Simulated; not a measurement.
# YB6 (Pm-3m): relaxations under a series of pressures

How does YB6 (Pm-3m) give way under pressure? Aim: relaxations under a series of pressures, for YB6 (Pm-3m), run from a script.

The COD entry's cell or inner coordinates are ideal or old and differ from later refinements, so a difference from it is no clean test against experiment.

All numbers are computed with the Python package of the program. Level of theory: DFT r2SCAN, plane waves, PAW.

**1. The structure**

It takes space group Pm-3m (No. 221, cubic). The conventional cell has a = 4.113 Å, b = 4.113 Å, c = 4.113 Å, α = 90.00°, β = 90.00°, γ = 90.00°. Y (site symmetry m-3m) has 24 B at 3.03 Å as nearest neighbours. B (site symmetry 4mm) has 5 B at 1.70 Å as nearest neighbours.

No structure file is read: the coordinates are typed or built in the script.

**2. The script**

File compress.py:

```python
"""Volume and enthalpy of YB6 against pressure."""

import warnings

import dft
import numpy as np

def edges_and_angles(cell):
    cell = np.asarray(cell)
    a, b, c = np.linalg.norm(cell, axis=1)
    cosines = cell[1] @ cell[2] / (b * c), cell[0] @ cell[2] / (a * c), cell[0] @ cell[1] / (a * b)
    return (a, b, c, *np.degrees(np.arccos(cosines)))


def main() -> None:
    warnings.simplefilter("ignore", dft.DeckWarning)

    system = (
        dft.Lattice.from_parameters(4.113, 4.113, 4.113, alpha=90.0, beta=90.0, gamma=90.0)
        .atom("Y", [0.0, 0.0, 0.0])
        .atom("B", [0.207, 0.5, 0.5])
        .atom("B", [0.5, 0.207, 0.5])
        .atom("B", [0.793, 0.5, 0.5])
        .atom("B", [0.5, 0.793, 0.5])
        .atom("B", [0.5, 0.5, 0.207])
        .atom("B", [0.5, 0.5, 0.793])
    )

    job = (
        system.calculation()
        .occupations("cold", width=0.15)
        .kpoints(6)
        .functional("r2SCAN")
        .pseudopotentials("paw")
    )

    # H = F + PV, with 1 GPa A^3 = 1/160.21766 eV
    rows = []
    for pressure in [-2, 0, 2, 5, 10]:
        result = job.relax(cell=True, pressure=pressure, force_tolerance=0.02, max_steps=100).run()
        cell = result.lattice.cell_ang
        n_atoms = len(result.lattice.sites)
        volume = abs(np.linalg.det(cell)) / n_atoms
        enthalpy = result.report["free_energy_ev"] / n_atoms + pressure * volume / 160.21766
        rows.append((pressure, volume, enthalpy, *edges_and_angles(cell)))
        print(f"{pressure} GPa done: {volume:.4f} A^3/atom")

    print(" P (GPa)  V (A^3/atom)  H (eV/atom)     a       b       c")
    for row in rows:
        print("{:8.1f} {:12.4f} {:14.5f} {:7.4f} {:7.4f} {:7.4f}".format(*row[:6]))
    p, v = np.array([row[0] for row in rows], float), np.array([row[1] for row in rows])
    print("mean bulk modulus between rows (GPa):", np.round(-np.diff(p) / np.diff(np.log(v)), 1))


if __name__ == "__main__":
    main()
```

**3. The input behind the calls**

The package turns the script's settings into the engine's input (first run):

```yaml
crystal:
  lattice:
    a: 4.113
    b: 4.113
    c: 4.113
    alpha: 90.0
    beta: 90.0
    gamma: 90.0
  atoms:
    - { symbol: "Y", position: [0.0, 0.0, 0.0] }
    - { symbol: B, position: [0.207, 0.5, 0.5] }
    - { symbol: B, position: [0.5, 0.207, 0.5] }
    - { symbol: B, position: [0.793, 0.5, 0.5] }
    - { symbol: B, position: [0.5, 0.793, 0.5] }
    - { symbol: B, position: [0.5, 0.5, 0.207] }
    - { symbol: B, position: [0.5, 0.5, 0.793] }
kpoints:
  mp_grid:
    grid: [6, 6, 6]
hamiltonian:
  xc: r2scan
  pseudopotentials:
    kind: paw
scf:
  occupations:
    method: cold
    width: 0.15
relax:
  f_tol: 0.02
  max_steps: 100
  cell:
    p_target: -2.0
```

**4. Launch**

The run is started by

```bash
python compress.py
```

The program printed:

```text
-2 GPa done: 9.8824 A^3/atom
0 GPa done: 9.7704 A^3/atom
2 GPa done: 9.6658 A^3/atom
5 GPa done: 9.5122 A^3/atom
10 GPa done: 9.2845 A^3/atom
 P (GPa)  V (A^3/atom)  H (eV/atom)     a       b       c
    -2.0       9.8824     -686.16577  4.1051  4.1051  4.1051
     0.0       9.7704     -686.04312  4.0895  4.0895  4.0895
     2.0       9.6658     -685.92183  4.0749  4.0749  4.0749
     5.0       9.5122     -685.74230  4.0532  4.0532  4.0532
    10.0       9.2845     -685.44905  4.0206  4.0206  4.0206
mean bulk modulus between rows (GPa): [175.5 185.8 187.3 206.4]
```

Run time: 43 s. Hardware: 1 thread of Intel Xeon 6975P-C (Granite Rapids), shared host; peak memory 0.59 GiB.

**5. The engine's runs**

One row for each of the 5 runs:

```csv
run,pressure asked (GPa),energy from run 2 (meV/atom),final volume (Å³/atom),pressure (GPa),SCF cycles in all,CPU time (s)
1,-2,0.71,9.88,-2.00,26,9
2,0,0.00,9.77,0.00,27,8.9
3,2,0.63,9.67,1.96,25,7.6
4,5,3.96,9.51,5.03,25,7.6
5,10,14.57,9.28,9.99,30,9
```

Energies are free energies F = E - TS of the smeared occupations. 

**6. Path of the relaxation of run 1**

The steps of the relaxation:

| step | energy from step 1 (eV/cell) | largest force component (eV/Å) | pressure (GPa) | volume (Å³) |
| --- | --- | --- | --- | --- |
| 1 | 0.0000 | 2.1725 | -0.33 | 69.58 |
| 2 | -0.1701 | 1.0834 | 0.75 | 68.50 |
| 3 | -0.2164 | 0.0030 | -1.63 | 69.03 |
| 4 | -0.2144 | 0.0050 | -2.06 | 69.20 |
| 5 | -0.2147 | 0.0000 | -2.00 | 69.18 |
| 6 | -0.2147 | 0.0001 | -2.00 | 69.18 |

Step 1 is the start. Step 6 repeats the geometry before it on a plane-wave basis chosen anew for that cell, so its energy need not be comparable with the rows above.

«Before» is this run's own start.

|  | before | after | change |
| --- | --- | --- | --- |
| a (Å) | 4.113 | 4.105 | -0.2 % |
| b (Å) | 4.113 | 4.105 | -0.2 % |
| c (Å) | 4.113 | 4.105 | -0.2 % |
| volume (Å³/atom) | 9.94 | 9.88 | -0.6 % |
| shortest distance (Å) | 1.703 | 1.635 | -4.0 % |
| space group (0.01 Å) | Pm-3m | Pm-3m | same |

The run keeps the 48 symmetry operations of the start, so it could not have lowered the symmetry.

Under a set pressure the enthalpy E + pV is minimised, so E itself may rise.

**7. The relaxation of run 5, step by step**

Relaxation path:

```
step  energy from step 1 (eV/cell)  largest force component (eV/Å)  pressure (GPa)  volume (Å³)
   1                        0.0000                          2.1725           -0.33        69.58
   2                       -0.0999                          0.7055           10.56        64.99
   3                       -0.0976                          0.0734           11.08        64.68
   4                       -0.1166                          0.0061           10.09        64.97
   5                       -0.1181                          0.0001           10.00        64.99
   6                       -0.1176                          0.0002            9.99        64.99
```

Step 1 is the start. Step 6 repeats the geometry before it on a plane-wave basis chosen anew for that cell, so its energy need not be comparable with the rows above.

«Before» is this run's own start.

|  | before | after | change |
| --- | --- | --- | --- |
| a (Å) | 4.113 | 4.021 | -2.2 % |
| b (Å) | 4.113 | 4.021 | -2.2 % |
| c (Å) | 4.113 | 4.021 | -2.2 % |
| volume (Å³/atom) | 9.94 | 9.28 | -6.6 % |
| shortest distance (Å) | 1.703 | 1.595 | -6.3 % |
| space group (0.01 Å) | Pm-3m | Pm-3m | same |

Forces and stress were held to the start's 48 operations: a distortion of lower symmetry was not tested.

Under a set pressure the enthalpy E + pV is minimised, so E itself may rise.

**8. Outcome**

| quantity | value |
| --- | --- |
| bulk modulus between neighbouring pressures | 175.5 to 206.4 GPa |
| runs compared | 5 |
| range of energy | 14.57 meV/atom |

In words: The crystal stiffens as it is compressed. The volume falls from 9.88 Å³ an atom at -2 GPa to 9.28 at 10 GPa, by 6.0 %. Between -2 and 0 GPa, -V dP/dV is about 175 GPa, a mean over that step. In run 1, over 4 moves the cell shrank by 0.6 % in volume under the -2 GPa asked, and the space group stayed Pm-3m. In run 5, the volume shrank by 6.6 % over 4 moves under the 10 GPa asked, and the space group stayed Pm-3m. Caveats:
- Spin is left out of this run.
- At a fixed pressure a relaxation lowers the enthalpy F + PV, while F alone can rise.
- For a metal this k-point mesh is coarse: on a finer one energies can move by several to tens of meV an atom and pressures by half a GPa or more, differences at one mesh by less.
- Of the deposited cell: the entry's cell lengths or inner coordinates differ somewhat from later room-temperature determinations.
- Symmetry holds the cell in this phase, so another phase that may be stable under pressure is not reached.
